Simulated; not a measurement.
Program: an electronic-structure code.

The input (input.yaml):

```yaml
crystal:
  lattice:
    - [-3.2494, -5.628126, 0.0]
    - [4.8741, -2.814063, 0.0]
    - [0.0, 0.0, 5.2038]
  atoms:
    - { symbol: Zn, position: [0.53094206, 0.31687582, -0.06266919] }
    - { symbol: Zn, position: [0.50648193, 0.69226636, 0.50621643] }
    - { symbol: F, position: [0.49102574, 0.3381204, 0.34933652] }
    - { symbol: O, position: [0.51018611, 0.6688808, 0.88514852] }
    - { symbol: Zn, position: [0.25012285, 0.82592718, -0.00420816] }
    - { symbol: Zn, position: [0.23087513, 0.15714767, 0.50441953] }
    - { symbol: O, position: [0.24931359, 0.82911464, 0.38014497] }
    - { symbol: O, position: [0.25108203, 0.17034225, 0.88293299] }
    - { symbol: Zn, position: [-0.0229668, 0.31641681, -0.00305358] }
    - { symbol: Zn, position: [-0.00477722, 0.66351411, 0.50247116] }
    - { symbol: O, position: [-0.01214217, 0.32959604, 0.38084002] }
    - { symbol: O, position: [-0.00438465, 0.65896912, 0.88659657] }
    - { symbol: Zn, position: [0.75739861, 0.87027612, -0.00660547] }
    - { symbol: Zn, position: [0.76733188, 0.15773065, 0.57715662] }
    - { symbol: O, position: [0.7529963, 0.85245344, 0.3776581] }
magnetization:
  spin_polarized: true
basis:
  ecutwfc: 420.0
kpoints:
  mp_grid: { grid: [2, 2, 2] }
hamiltonian:
  xc: pbe
  pseudopotentials: { kind: paw, paw: { folder: soft_1 } }
scf:
  occupations: { method: gaussian, width: 0.02 }
  lower_state_search: "off"
  max_iter: 50
neb:
  images: 3
  f_tol: 0.05
  max_iterations: 8
  order_check: false
  final_atoms:
    - { symbol: Zn, position: [0.48349002, 0.34389422, 0.07607959] }
    - { symbol: Zn, position: [0.49400791, 0.62709937, 0.4949761] }
    - { symbol: F, position: [0.76087382, 0.16065624, 0.85007113] }
    - { symbol: O, position: [0.49775391, 0.64982014, 0.87856409] }
    - { symbol: Zn, position: [0.25487243, 0.83727184, 0.00438501] }
    - { symbol: Zn, position: [0.27167958, 0.18376908, 0.50030252] }
    - { symbol: O, position: [0.2562057, 0.83995405, 0.38882637] }
    - { symbol: O, position: [0.26189817, 0.17101697, 0.88469471] }
    - { symbol: Zn, position: [0.01870199, 0.34412962, 0.00726275] }
    - { symbol: Zn, position: [-0.00027749, 0.67595283, 0.49686487] }
    - { symbol: O, position: [-0.00198173, 0.33079637, 0.38513872] }
    - { symbol: O, position: [0.00111635, 0.6719687, 0.88136001] }
    - { symbol: Zn, position: [0.744482, 0.80867731, 0.00789721] }
    - { symbol: Zn, position: [0.71764893, 0.18685037, 0.43844346] }
    - { symbol: O, position: [0.7395283, 0.83480945, 0.38613344] }
  n_images: 5
```

Run as:

```bash
$ dft run input.yaml --threads 2 --pin off --max-ram 5120MiB --backend cpu --events-out ev --progress --plain --runs-dir out
```

Q: What happens when this is run?

A: The input was rejected before any iteration.

```
Error: YAML parse error: error: line 56 column 3: unknown field `n_images`, expected one of images, spring, climbing, order_check, relax_end_points, f_tol, exx_force_gate, max_iterations, max_displacement, density_extrapolation, optimiser, initial_path, freeze_fraction, magnetization_jump, magnetization_bend, levels_near_fermi, parallel_images, constraints, final_atoms
  --> <input>:56:3
   |
54 |     - { symbol: Zn, position: [0.71764893, 0.18685037, 0.43844346] …
55 |     - { symbol: O, position: [0.7395283, 0.83480945, 0.38613344] }
56 |   n_images: 5
   |   ^ unknown field `n_images`, expected one of images, spring, climbing, order_check, relax_end_points, f_tol, exx_force_gate, max_iterations, max_displacement, density_extrapolation, optimiser, initial_path, freeze_fraction, magnetization_jump, magnetization_bend, levels_near_fermi, parallel_images, constraints, final_atoms
57 | checkpoint: { write: ck, compress: false, write_wavefunctions: fals…
```

The PBE path search behind this (15 atoms in its input) lasted 0.03 s of wall time on 2 threads of Arm Neoverse V1. The host was shared with other jobs. The program was a development build.
